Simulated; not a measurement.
# TiSi2: a test of stability by relaxation

The task, for TiSi2: disturb the structure and relax it again.

Program: an electronic-structure code. Level of theory: DFT PBEsol, scalar-relativistic, plane waves, PAW. These are calculated values, not measurements.

1 further run of the same task is left out (set aside as unsound or not needed).

### Step 1. The structure to begin with

It takes space group Immm (No. 71, orthorhombic). The conventional cell has a = 2.934 Å, b = 3.389 Å, c = 8.335 Å, α = 90.00°, β = 90.00°, γ = 90.00°. Ti (site symmetry mmm) has 10 Si at 2.65 to 2.75 Å and 2 Ti at 2.93 Å in its first shell of neighbours. Si (site symmetry mm2) is surrounded by 7 Si at 2.61 to 2.93 Å and 5 Ti at 2.65 to 2.75 Å.

Coordinates:

```
Ti Si
1.0
    -1.46704    1.69434    4.16747
     1.46704   -1.69434    4.16747
     1.46704    1.69434   -4.16747
Ti Si
1 2
Direct
  0.00000 0.00000 0.00000
  0.33038 0.33038 0.00000
  0.66962 0.66962 0.00000
```

It goes back to an entry of the Materials Project, which need not be the stable form.

This cell was relaxed beforehand with the same method: volume 13.81 Å³/atom, gap on the mesh none (metal).

### Step 2. The reference cell

The reference gives a free energy of -3718.3994 eV, pressure 0.01 GPa, largest force 0.026 eV/Å and gap on the mesh none (metal). It was computed beforehand with the settings of the runs below.

### Step 3. Breaking the symmetry

All atoms moved at random, sigma 0.25 Å a component, cell strained at random, sigma 0.06. Displacements in the unstrained cell, with the mean shift removed:

```tsv
atom	ux (Å)	uy (Å)	uz (Å)
Ti1	0.001	-0.063	-0.467
Si2	0.029	-0.029	0.373
Si3	-0.030	0.092	0.094
```

Strain (xx, yy, zz, yz, xz, xy; engineering shear): (0.0442, -0.0012, 0.0653, -0.0705, -0.0550, -0.2141).

### Step 4. The disturbed cell, one point

File input.yaml:

```yaml
crystal:
  lattice:
    - [-1.8278460443, 1.7025553939, 4.4204202385]
    - [1.5987390024, -1.9961995275, 4.4591543411]
    - [1.4651381605, 1.6821496369, -4.5398048492]
  atoms:
    - { symbol: Ti, position: [-0.0747123524, -0.0556015282, -0.0181687492] }
    - { symbol: Si, position: [0.3666405125, 0.3848679986, 0.0012213312] }
    - { symbol: Si, position: [0.7080718399, 0.6707335296, 0.0169474179] }
basis:
  ecutwfc: 420
kpoints:
  mp_grid: { grid: [16, 16, 16] }
hamiltonian:
  xc: pbesol
scf:
  occupations: { method: gaussian, width: 0.15 }
output:
  forces: true
  stress: true
  eigenvalues: true
```

Started as:

```bash
$ dft run input.yaml --threads 2 --pin off --max-ram 5120MiB --backend cpu --events-out ev --progress --plain --runs-dir out
```

Standard output, shortened:

```text
Warning: RAYON_NUM_THREADS=2 ignored (pool sized by the plan → 2); use --threads N
[...]
Pseudopotentials: kind: paw
Pseudopotential: Ti, paw, valence charge 12, recommended cutoff 420 eV (normal), Ti.paw
Pseudopotential: Si, paw, valence charge 4, recommended cutoff 420 eV (normal), Si.paw
Functional definition: PBEsol
[...]
Crystal: 3 atoms, lattice volume = 45.443 Å³
Basis set: ecut = 420 eV, 897 PW (Γ), FFT grids on a1+a3, a2+a3, −a1−a2−a3, exchange–correlation on 48×48×64 points (8 copies of the dense FFT grid, shifted against one another)
Bands: 14, of which v1, the nominal top of the filled ones, is band 10 counted from 1 (9 counted from 0)
Symmetry: 1 space group operations
[...]
SCF converged after 6 iterations
Free energy (F): -3715.432609 eV
[...]
E sigma→0 (E₀):  -3715.423345 eV
Entropy (-TS):   -0.018529 eV (-6.176 meV/atom)
Fermi energy:    11.326105 eV
[...]
--- Forces (eV/Å), atoms counted from 1 ---
  atom   1  Ti     2.28139242     2.69679638     5.22580952
  atom   2  Si    -2.23007550    -2.67314733    -2.31886969
  atom   3  Si    -0.05131994    -0.02365748    -2.90693582
[...]
--- Stress (GPa, compression-positive) ---
       22.313881      32.774439       3.114661
       32.774438      26.542025       5.787401
        3.114657       5.787396       8.153702
  P = ⅓ Tr σ = 19.0032 GPa (190.032 kbar)
--- Band table (eV; the first three rows and the last of 2052) ---
  k-point 0: bands = ["-44.4120", "-20.9701", "-20.9366", "-20.7526", "-0.5464", "5.5536", "7.0951", "9.8504", "10.1584", "12.3655", "12.5906", "13.6768", "14.4918", "15.6701"]
[...]
```

Run time: 33 s. Hardware: 2 threads of Intel Xeon 6975P-C (Granite Rapids), shared host; peak memory 1.7 GiB.

### Step 5. Relaxation of the disturbed structure

input.yaml, as its differences from that of step 4:

```diff
@@ -21 +21,10 @@
   eigenvalues: true
+  write_density: true
+  write_potential: true
+  elf: true
+  volumetric_format: npy
+relax:
+  adjacent_minimum: "off"
+  f_tol: 0.01
+  max_steps: 80
+  cell: { stress_tol: 0.1 }
```

Started as:

```bash
$ dft run input.yaml --threads 2 --pin off --max-ram 5120MiB --backend cpu --events-out ev --progress --plain --runs-dir out
```

Standard output:

```text
Warning: RAYON_NUM_THREADS=2 ignored (pool sized by the plan → 2); use --threads N
Engine: dft, x86_64-unknown-linux-gnu
[... 4 set-up lines as earlier in the session ...]
  exchange = pbesol_x
  correlation = pbesol_c
Crystal: 3 atoms, lattice volume = 45.443 Å³
Basis set: ecut = 420 eV, 897 PW (Γ), exchange–correlation on 72×72×72 points (8 copies of the dense FFT grid, shifted against one another)
Bands: 14, of which v1, the nominal top of the filled ones, is band 10 counted from 1 (9 counted from 0)
[... 1 set-up line as earlier in the session ...]
Space group: P1 (ITA 1), of the structure as read, at distance tolerance 3.6e-5 Å
k-points: 2052 of 4096 (time reversal used)
Non-local potential: Ti, projectors of the file, l = 0: 3, l = 1: 2, l = 2: 3, l = 3: 1
Non-local potential: Si, projectors of the file, l = 0: 2, l = 1: 2, l = 2: 2
PAW form: soft (Blöchl's): semilocal exchange-correlation on the pseudo side does not see the compensation charge
PAW frozen core: Ti, regenerated for the run's functional, and the local potential with it (the file was generated under x = pbe(κ = 0.804, μ = 0.2195149727645171), c = pbe(β = 0.06672455060314922))
PAW frozen core: Si, regenerated for the run's functional, and the local potential with it (the file was generated under x = pbe(κ = 0.804, μ = 0.2195149727645171), c = pbe(β = 0.06672455060314922))
PAW one-centre angular grid: Ti, 590 points (default); XC on 64 Gauss nodes
PAW one-centre angular grid: Si, 110 points (default); XC on 64 Gauss nodes
Initial density: superposition of atomic densities (neutral atoms: chi_scale 0, normalization atom), corrected by the library's trained network
Initial wavefunctions: pseudopotential atomic-orbital guess
Functional: x = pbesol(κ = 0.804, μ = 0.12345679012345678), c = pbesol(β = 0.046)
SCF iter   1: F=—  HF=-3715.437110 eV  |F-HF|=—  |Δ(HF+E_count)|=         —  Δρ=6.65e-3  dr2=1.60e-2  ethr=1.77e-3  ⟨swp⟩=5.0  Hψ=164497  notcnv=0
preconditioner: auto → Kerker (q_TF=auto, 2.379 Å⁻¹)  [metal: Δε(μ)=0.002 eV  Ē_g=6.340 eV  σ=0.150 eV  W_gap=0.01  n_scr=10 (ndim 8)  ℏωp=19.1 eV  f_vac=0.000  D(μ)=1.64/eV (n_scr^D=12)]
SCF iter   2: F=—  HF=-3715.433947 eV  |F-HF|=—  |Δ(HF+E_count)|=   3.16e-3  Δρ=3.31e-3  dr2=4.84e-3  ethr=7.98e-5  ⟨swp⟩=1.0  Hψ=45159  notcnv=0
SCF iter   3: F=—  HF=-3715.432707 eV  |F-HF|=—  |Δ(HF+E_count)|=   1.24e-3  Δρ=6.72e-4  dr2=3.46e-4  ethr=2.42e-5  ⟨swp⟩=2.8  Hψ=42502  notcnv=0
SCF iter   4: F=—  HF=-3715.432612 eV  |F-HF|=—  |Δ(HF+E_count)|=   9.44e-5  Δρ=1.29e-4  dr2=9.69e-6  ethr=1.73e-6  ⟨swp⟩=2.2  Hψ=39380  notcnv=0
SCF iter   5: F=—  HF=-3715.432609 eV  |F-HF|=—  |Δ(HF+E_count)|=   2.98e-6  Δρ=2.99e-5  dr2=6.06e-7  ethr=4.84e-8  ⟨swp⟩=2.4  Hψ=39799  notcnv=0
SCF iter   6: F=-3715.432609 eV  HF=-3715.432609 eV  |F-HF|=5.91e-9  |Δ(HF+E_count)|=   1.04e-7  Δρ=5.47e-6  dr2=1.27e-8  ethr=5.00e-10  ⟨swp⟩=9.1  Hψ=198724  notcnv=0
SCF 1 converged in 6 iterations: F = -3715.432609 eV  dr2 = 1.27e-8
relax step   1: F+E_penalty+E_count = -3715.43260920 eV  Δ(F+E_penalty+E_count) = +0.000e0 eV  max|allowed force component| = 5.226e0 eV/Å  Δτ_max = 0.0000 Å  P = +19.003 GPa  Ω = 45.443 Å³  (6 SCF iters, dr2 threshold 1.00e-7 eV, accepted)
Crystal: 3 atoms, lattice volume = 45.841 Å³
Initial density: handed on by an earlier stage of this run
Initial wavefunctions: those handed on with the density
iter 1 solved again at ethr=2.65e-3 eV; its pass at ethr=3.10e-3 eV (dr2=5.29e-1 eV) is discarded
SCF iter   1: F=—  HF=-3717.099165 eV  |F-HF|=—  |Δ(HF+E_count)|=         —  Δρ=2.64e-2  dr2=5.30e-1  ethr=2.65e-3  ⟨swp⟩=1.0  Hψ=192120  notcnv=0
preconditioner: auto → Kerker (q_TF=auto, 2.376 Å⁻¹)  [metal: Δε(μ)=0.001 eV  Ē_g=6.315 eV  σ=0.150 eV  W_gap=0.00  n_scr=10 (ndim 8)  ℏωp=19.0 eV  f_vac=0.000  D(μ)=1.94/eV (n_scr^D=14)]
SCF iter   2: F=—  HF=-3717.009497 eV  |F-HF|=—  |Δ(HF+E_count)|=   8.97e-2  Δρ=1.31e-2  dr2=1.54e-1  ethr=2.65e-3  ⟨swp⟩=2.0  Hψ=36280  notcnv=0
SCF iter   3: F=—  HF=-3716.970671 eV  |F-HF|=—  |Δ(HF+E_count)|=   3.88e-2  Δρ=1.60e-3  dr2=3.05e-3  ethr=7.70e-4  ⟨swp⟩=2.1  Hψ=45020  notcnv=0
SCF iter   4: F=—  HF=-3716.970101 eV  |F-HF|=—  |Δ(HF+E_count)|=   5.70e-4  Δρ=5.14e-4  dr2=1.46e-4  ethr=1.52e-5  ⟨swp⟩=2.1  Hψ=41905  notcnv=0
SCF iter   5: F=—  HF=-3716.970070 eV  |F-HF|=—  |Δ(HF+E_count)|=   3.07e-5  Δρ=9.50e-5  dr2=5.40e-6  ethr=7.30e-7  ⟨swp⟩=2.3  Hψ=38552  notcnv=0
SCF iter   6: F=-3716.970069 eV  HF=-3716.970069 eV  |F-HF|=8.42e-8  |Δ(HF+E_count)|=   1.10e-6  Δρ=2.07e-5  dr2=1.80e-7  ethr=1.50e-9  ⟨swp⟩=7.1  Hψ=217749  notcnv=0
SCF 2 converged in 6 iterations: F = -3716.970069 eV  dr2 = 1.80e-7
relax step   2: F+E_penalty+E_count = -3716.97006895 eV  Δ(F+E_penalty+E_count) = -1.537e0 eV  max|allowed force component| = 2.918e0 eV/Å  Δτ_max = 0.1475 Å  P = +4.530 GPa  Ω = 45.841 Å³  energy of the carried Pulay correction = -7.144e-5 eV  (6 SCF iters, dr2 threshold 3.00e-7 eV, accepted)
Crystal: 3 atoms, lattice volume = 42.980 Å³
Basis set: ecut = 420 eV, 827 PW (Γ), exchange–correlation on 72×72×72 points (8 copies of the dense FFT grid, shifted against one another)
iter 1 solved again at ethr=2.16e-3 eV; its pass at ethr=3.10e-3 eV (dr2=4.33e-1 eV) is discarded
SCF iter   1: F=—  HF=-3718.024781 eV  |F-HF|=—  |Δ(HF+E_count)|=         —  Δρ=2.40e-2  dr2=4.33e-1  ethr=2.16e-3  ⟨swp⟩=1.0  Hψ=204046  notcnv=0
preconditioner: auto → Kerker (q_TF=auto, 2.402 Å⁻¹)  [metal: Δε(μ)=0.002 eV  Ē_g=6.558 eV  σ=0.150 eV  W_gap=0.01  n_scr=10 (ndim 8)  ℏωp=19.6 eV  f_vac=0.000  D(μ)=1.75/eV (n_scr^D=12)]
SCF iter   2: F=—  HF=-3717.938841 eV  |F-HF|=—  |Δ(HF+E_count)|=   8.59e-2  Δρ=1.26e-2  dr2=1.38e-1  ethr=2.16e-3  ⟨swp⟩=2.0  Hψ=36386  notcnv=0
SCF iter   3: F=—  HF=-3717.904840 eV  |F-HF|=—  |Δ(HF+E_count)|=   3.40e-2  Δρ=7.07e-3  dr2=2.94e-2  ethr=6.89e-4  ⟨swp⟩=2.0  Hψ=47159  notcnv=0
SCF iter   4: F=—  HF=-3717.898871 eV  |F-HF|=—  |Δ(HF+E_count)|=   5.97e-3  Δρ=1.27e-3  dr2=7.78e-4  ethr=1.47e-4  ⟨swp⟩=2.6  Hψ=50763  notcnv=0
SCF iter   5: F=—  HF=-3717.898673 eV  |F-HF|=—  |Δ(HF+E_count)|=   1.98e-4  Δρ=2.05e-4  dr2=2.10e-5  ethr=3.89e-6  ⟨swp⟩=2.1  Hψ=41054  notcnv=0
SCF iter   6: F=—  HF=-3717.898668 eV  |F-HF|=—  |Δ(HF+E_count)|=   5.30e-6  Δρ=5.20e-5  dr2=1.18e-6  ethr=1.05e-7  ⟨swp⟩=2.3  Hψ=42615  notcnv=0
SCF iter   7: F=-3717.898668 eV  HF=-3717.898668 eV  |F-HF|=3.44e-8  |Δ(HF+E_count)|=   2.40e-7  Δρ=9.66e-6  dr2=4.24e-8  ethr=1.50e-9  ⟨swp⟩=10.5  Hψ=224322  notcnv=0
SCF 3 converged in 7 iterations: F = -3717.898668 eV  dr2 = 4.24e-8
  Residual-converged pass: ⟨swp⟩=1.0  Hψ=36966  notcnv=0  max |occ|·‖R‖ = 7.1e-9 eV (tolerance 1.0e-8 eV)  dr2=4.24e-8  dr2_onsite=6.61e-9  max |Δocc| = 7.5e-10
relax step   3: F+E_penalty+E_count = -3717.89866771 eV  Δ(F+E_penalty+E_count) = -9.286e-1 eV  max|allowed force component| = 1.652e0 eV/Å  Δτ_max = 0.1907 Å  P = +1.697 GPa  Ω = 42.980 Å³  energy of the carried Pulay correction = +4.561e-4 eV  (7 SCF iters, dr2 threshold 3.00e-7 eV, accepted)
[... 13 lines left out ...]
relax step   4: F+E_penalty+E_count = -3718.32982378 eV  Δ(F+E_penalty+E_count) = -4.312e-1 eV  max|allowed force component| = 5.713e-1 eV/Å  Δτ_max = 0.1707 Å  P = +5.030 GPa  Ω = 40.407 Å³  energy of the carried Pulay correction = +9.606e-4 eV  (7 SCF iters, dr2 threshold 3.00e-7 eV, accepted)
[... 12 lines left out ...]
relax step   5: F+E_penalty+E_count = -3718.38777365 eV  Δ(F+E_penalty+E_count) = -5.795e-2 eV  max|allowed force component| = 1.481e-1 eV/Å  Δτ_max = 0.0724 Å  P = -1.589 GPa  Ω = 41.791 Å³  energy of the carried Pulay correction = +6.854e-4 eV  (6 SCF iters, dr2 threshold 3.00e-7 eV, accepted)
[... 11 lines left out ...]
relax step   6: F+E_penalty+E_count = -3718.39770783 eV  Δ(F+E_penalty+E_count) = -9.934e-3 eV  max|allowed force component| = 2.943e-2 eV/Å  Δτ_max = 0.0137 Å  P = +0.044 GPa  Ω = 41.397 Å³  energy of the carried Pulay correction = +7.630e-4 eV  (5 SCF iters, dr2 threshold 3.00e-7 eV, accepted)
[... 9 lines left out ...]
relax step   7: F+E_penalty+E_count = -3718.39806047 eV  Δ(F+E_penalty+E_count) = -3.526e-4 eV  max|allowed force component| = 9.808e-3 eV/Å  Δτ_max = 0.0032 Å  P = +0.015 GPa  Ω = 41.411 Å³  energy of the carried Pulay correction = +7.602e-4 eV  (4 SCF iters, dr2 threshold 3.00e-7 eV, accepted)
[... 10 lines left out ...]
relax step   8: F+E_penalty+E_count = -3718.39945680 eV  Δ(F+E_penalty+E_count) = -1.396e-3 eV  max|allowed force component| = 1.048e-2 eV/Å  Δτ_max = 0.0000 Å  P = +0.089 GPa  Ω = 41.411 Å³  stress off target by 2.79e-1 GPa  SCF on the basis re-selected at this cell (its energy is not comparable with the rows above)  (5 SCF iters)
[... 9 lines left out ...]
relax step   9: F+E_penalty+E_count = -3718.39950420 eV  Δ(F+E_penalty+E_count) = -4.739e-5 eV  max|allowed force component| = 9.679e-5 eV/Å  Δτ_max = 0.0010 Å  P = +0.012 GPa  Ω = 41.435 Å³  energy of the carried Pulay correction = -4.259e-6 eV  (4 SCF iters, dr2 threshold 1.95e-7 eV, accepted)
iter 1 solved again at ethr=3.88e-8 eV; its pass at ethr=3.10e-3 eV (dr2=7.76e-6 eV) is discarded
SCF iter   1: F=—  HF=-3718.399508 eV  |F-HF|=—  |Δ(HF+E_count)|=         —  Δρ=2.29e-5  dr2=3.30e-8  ethr=3.88e-8  ⟨swp⟩=2.6  Hψ=228960  notcnv=0
preconditioner: auto → Kerker (q_TF=auto, 2.416 Å⁻¹)  [metal: Δε(μ)=0.001 eV  Ē_g=6.719 eV  σ=0.150 eV  W_gap=0.00  n_scr=10 (ndim 8)  ℏωp=20.0 eV  f_vac=0.000  D(μ)=1.33/eV (n_scr^D=10)]
SCF iter   2: F=—  HF=-3718.399509 eV  |F-HF|=—  |Δ(HF+E_count)|=   3.55e-8  Δρ=1.19e-5  dr2=1.10e-8  ethr=1.65e-10  ⟨swp⟩=2.4  Hψ=40637  notcnv=0
SCF iter   3: F=—  HF=-3718.399508 eV  |F-HF|=—  |Δ(HF+E_count)|=   1.11e-8  Δρ=1.67e-6  dr2=1.21e-9  ethr=5.51e-11  ⟨swp⟩=2.1  Hψ=49146  notcnv=0
SCF iter   4: F=—  HF=-3718.399508 eV  |F-HF|=—  |Δ(HF+E_count)|=  2.25e-10  Δρ=8.15e-7  dr2=2.71e-10  ethr=6.07e-12  ⟨swp⟩=2.1  Hψ=45166  notcnv=0
SCF iter   5: F=-3718.399508 eV  HF=-3718.399508 eV  |F-HF|=1.77e-11  |Δ(HF+E_count)|=  6.37e-11  Δρ=2.24e-7  dr2=1.66e-11  ethr=1.00e-12  ⟨swp⟩=5.0  Hψ=111692  notcnv=0
SCF 10 converged in 5 iterations: F = -3718.399508 eV  dr2 = 1.66e-11
relax step  10: F+E_penalty+E_count = -3718.39950849 eV  Δ(F+E_penalty+E_count) = -4.293e-6 eV  max|allowed force component| = 1.280e-4 eV/Å  Δτ_max = 0.0000 Å  P = +0.012 GPa  Ω = 41.435 Å³  stress off target by 2.74e-2 GPa  SCF on the basis re-selected at this cell (its energy is not comparable with the rows above)  (5 SCF iters)
basis re-selected at this cell: Δ(F+E_penalty+E_count) = -4.293e-6 eV, ΔP = +0.000 GPa vs the last step (what re-selecting the basis moved, of the pressure what is left beyond the Pulay correction that the steps carried, after the strain that the cell walked since its last selection, with what the two solves' SCF thresholds leave and, on support functions, any second-order correction that the steps lacked; it is no measure of the basis error at this ecutwfc). This SCF's stress stands 2.74e-2 GPa from its target on what of the cell is left free (relax.cell.stress_tol is 1.00e-1 GPa) and its largest allowed force component is 1.28e-4 eV/Å (relax.f_tol is 1.00e-2 eV/Å): within both
SCF converged after 5 iterations
Free energy (F): -3718.399508 eV
Harris-Foulkes:  -3718.399508 eV  (|F-HF|=1.77e-11)
Internal energy: -3718.384538 eV  (E = F + TS)
E sigma→0 (E₀):  -3718.392023 eV
Entropy (-TS):   -0.014971 eV (-4.990 meV/atom)
Fermi energy:    12.672918 eV
--- Per-component energies (eV) ---
  E_band       = -102.598690
  E_kinetic    = 360.311807
  E_local      = -1012.171887  (includes V_loc(G=0)·N_el)
  E_nonlocal   = 59.661303
  E_hartree    = 442.985771
  E_xc         = -210.509369
  E_vxc        = -221.016884  (∫ρ·V_xc dr)
  E_paw        = -2020.102232  (= ΣΔE_a)
  E_vpaw       = -175.354847  (= ΣTr[D̂ρ^β])
  E_aug_tail   = 0.000133  (compensation charges beyond the density's cutoff)
  E_ewald      = -1338.762570
  E_core_change = 0.202506  (= ΣΔE_core)
  E_smearing   = -0.014971  (= −TS)
  E_closure    = 0.000000  (closes the sum)
  Σ components = -3718.399508   (vs F -3718.399508, Δ=0.00e0)
--- Forces (eV/Å), atoms counted from 1 ---
  atom   1  Ti    -0.00000555    -0.00001382    -0.00005744
  atom   2  Si    -0.00001247     0.00003381     0.00012799
  atom   3  Si     0.00001801    -0.00001999    -0.00007054
  max |Σ_I F_I| component: 1.56e-8 eV/Å
--- Stress (GPa, compression-positive) ---
        0.004686       0.011360       0.001767
        0.011360       0.005308      -0.005127
        0.001767      -0.005127       0.026152
  P = ⅓ Tr σ = 0.0120 GPa (0.120 kbar)
--- Band table (eV; the first three rows and the last of 2052) ---
  k-point 0: bands = ["-43.2242", "-19.6714", "-19.6516", "-19.3975", "-0.0088", "7.8586", "8.6496", "10.5693", "12.0320", "13.3864", "14.8695", "15.1473", "15.9739", "16.6334"]
  k-point 1: bands = ["-43.2224", "-19.6693", "-19.6542", "-19.4113", "0.1106", "7.9598", "8.5900", "10.4538", "12.0211", "13.0615", "14.6266", "15.0264", "16.3158", "16.5993"]
  k-point 2: bands = ["-43.2173", "-19.6633", "-19.6616", "-19.4502", "0.4649", "8.2365", "8.4189", "10.1762", "11.9956", "12.3735", "13.7460", "15.2393", "16.5049", "16.6914"]
  k-point 2051: bands = ["-43.2239", "-19.6837", "-19.6524", "-19.3980", "1.1886", "3.7719", "11.3848", "11.4770", "12.3143", "13.1968", "14.6854", "15.1043", "15.2071", "16.5765"]
--- Relaxed structure (8 steps of the walk, 8 accepted, 2 SCFs on fresh bases) ---
  F+E_penalty+E_count = -3718.39950849 eV   max|allowed force component| = 1.280e-4 eV/Å   (the final SCF, on the basis selected at the relaxed cell)
  cell:  # Å, volume = 41.4347 Å³
    - [-1.4683329016266717, 1.6933075209853745, 4.167165324699286]
    - [1.4682049973953477, -1.693093425987487, 4.167162768177497]
    - [1.4679344744175788, 1.6931587206760743, -4.167153478580599]
  atoms:
    - { symbol: Ti, position: [7.782905493215411e-7, 6.815852233196821e-7, 4.90991202384718e-7] }
    - { symbol: Si, position: [0.3300237514440361, 0.3300245517926085, -2.796324695737731e-7] }
    - { symbol: Si, position: [0.6699754702654144, 0.6699747666221681, -2.114587328898092e-7] }
```

Wall time 8.5 min (2 threads of Intel Xeon 6975P-C (Granite Rapids), shared host); peak memory 1.9 GiB.

Relaxation path:

```csv
step,energy from step 1 (eV/cell),largest force component (eV/Å),pressure (GPa),volume (Å³)
1,0.0000,5.2258,19.00,45.44
2,-1.5375,2.9185,4.53,45.84
3,-2.4661,1.6521,1.70,42.98
4,-2.8972,0.5713,5.03,40.41
5,-2.9552,0.1481,-1.59,41.79
6,-2.9651,0.0294,0.04,41.40
7,-2.9655,0.0098,0.01,41.41
8,-2.9668,0.0105,0.09,41.41
9,-2.9669,0.0001,0.01,41.43
10,-2.9669,0.0001,0.01,41.43
```

Step 1 is the start. Steps 8, 10 each repeat the geometry before them on a plane-wave basis chosen anew, so the energy can jump there without any move.

|  | before | after | change |
| --- | --- | --- | --- |
| a (Å) | 5.077 | 4.732 | -6.8 % |
| b (Å) | 5.141 | 4.732 | -8.0 % |
| c (Å) | 5.058 | 4.731 | -6.5 % |
| α (°) | 144.84 | 143.85 | -0.7 % |
| β (°) | 140.73 | 138.06 | -1.9 % |
| γ (°) | 59.13 | 56.54 | -4.4 % |
| volume (Å³/atom) | 15.15 | 13.81 | -8.8 % |
| shortest distance (Å) | 2.045 | 2.608 | +27.5 % |
| space group (0.01 Å) | P1 | Immm | changed |

Axes a, b and c in the maps are those of this run's conventional cell (a, b, c = 2.936, 3.386, 8.334 Å).

Density in a lattice plane of the grid's cell (edges 2.94 and 8.33 Å, at 0.000 of the third edge), which holds Ti and Si.

Values in e/Å³, 12 rows by 6 columns:
```
 2.40  0.93  0.25  0.21  0.25  0.93
 0.28  0.24  0.19  0.18  0.19  0.24
 0.39  0.37  0.24  0.17  0.24  0.37
 0.04  0.25  0.33  0.24  0.33  0.25
 0.37  0.37  0.28  0.22  0.28  0.37
 0.26  0.23  0.19  0.17  0.19  0.23
 0.37  0.37  0.28  0.22  0.28  0.37
 0.04  0.25  0.33  0.24  0.33  0.25
 0.39  0.37  0.24  0.17  0.24  0.37
 0.28  0.24  0.19  0.18  0.19  0.24
 2.40  0.93  0.25  0.21  0.25  0.93
10.20  5.68  0.54  0.23  0.54  5.68
```
Columns run along the first of these edges and rows up along the second, over one cell in 6 and 12 even steps from the bottom left corner. Atoms in the plane (fractional): Ti at (0.00, 0.00), Si at (0.00, 0.33), Si at (1.00, 0.67).

ELF in the same plane.

Values, 12 rows by 6 columns:
```
0.54 0.30 0.17 0.44 0.17 0.30
0.46 0.40 0.30 0.27 0.30 0.40
0.61 0.59 0.35 0.16 0.35 0.59
0.62 0.32 0.59 0.43 0.59 0.32
0.52 0.64 0.65 0.55 0.65 0.64
0.45 0.41 0.37 0.37 0.37 0.41
0.52 0.64 0.65 0.55 0.65 0.64
0.62 0.32 0.59 0.43 0.59 0.32
0.61 0.59 0.35 0.16 0.35 0.59
0.46 0.40 0.30 0.27 0.30 0.40
0.54 0.30 0.17 0.44 0.17 0.30
0.00 0.58 0.25 0.36 0.25 0.58
```
Columns run along the first of these edges and rows up along the second, over one cell in 6 and 12 even steps from the bottom left corner. Atoms in the plane (fractional): Ti at (0.00, 0.00), Si at (0.00, 0.33), Si at (1.00, 0.67).

Both are smooth fields of the valence electrons: close to the nuclei they are not physical.

Maxima of ELF outside the ion cores: 0.79 beside Si, off the lines to its neighbours, 1.0 Å from Si; 0.77 on the Si–Ti line, 1.0 Å from Si.

[end of part 1 of 3]
